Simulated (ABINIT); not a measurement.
RuRh:

```
Rh Ru
1.0
     2.70942    0.00000    0.00000
    -1.35471    2.34642    0.00000
     0.00000    0.00000    4.29837
Rh Ru
1 1
Direct
  0.66667 0.33333 0.00000
  0.00000 0.00000 0.50000
```

The cell comes from a database or a generator and needn't be the stable form of this composition.

```yaml
Program: ABINIT 10.8.3 (patched build)
Task: relaxation of cell and atoms
Functional: LDA-PZ
Potentials_or_basis: JTH PAW LDA v2.0
Cutoff: 435 eV
k_mesh: 8 × 8 × 4
Occupations: fermi-dirac, width 0.05 eV
Spin: no spin polarisation
```

At the start: pressure -11.5 GPa; volume 13.66 Å³/atom.

Q: How do energy, volume and symmetry change on relaxing?

A: Over 6 steps the energy falls by 18.5 meV/atom and the volume is 13.17 Å³/atom (-3.6 %); space group P-6m2 (No. 187, to 0.05 Å).

The path:
```
step  energy change (eV)  largest force (eV/Å)  pressure (GPa)  volume (Å³)
   1              0.0000                0.0000          -11.52        27.33
   2             -0.0368                0.0000           -0.50        26.38
   3             -0.0369                0.0000            0.03        26.33
   4             -0.0369                0.0000            0.08        26.33
   5             -0.0370                0.0000            0.02        26.33
   6             -0.0370                0.0000            0.00        26.33
```

Final structure:
```
Rh Ru
1.0
     2.67321    0.00000    0.00000
    -1.33661    2.31507    0.00000
     0.00000    0.00000    4.25500
Rh Ru
1 1
Direct
  0.66667 0.33333 0.00000
  0.00000 0.00000 0.50000
```

Caveat: the k mesh is coarse (spacing up to 0.37 Å⁻¹), so the values aren't converged.

Cost: a run of the LDA-PZ cell relaxation behind this (2 atoms in its input) took 2.1 min of wall time on one thread of Intel Xeon Platinum 8259CL (Skylake/Cascade Lake). Launch command: `abinit run.abi > log 2>&1`. The host was shared with other jobs, which can slow a run.
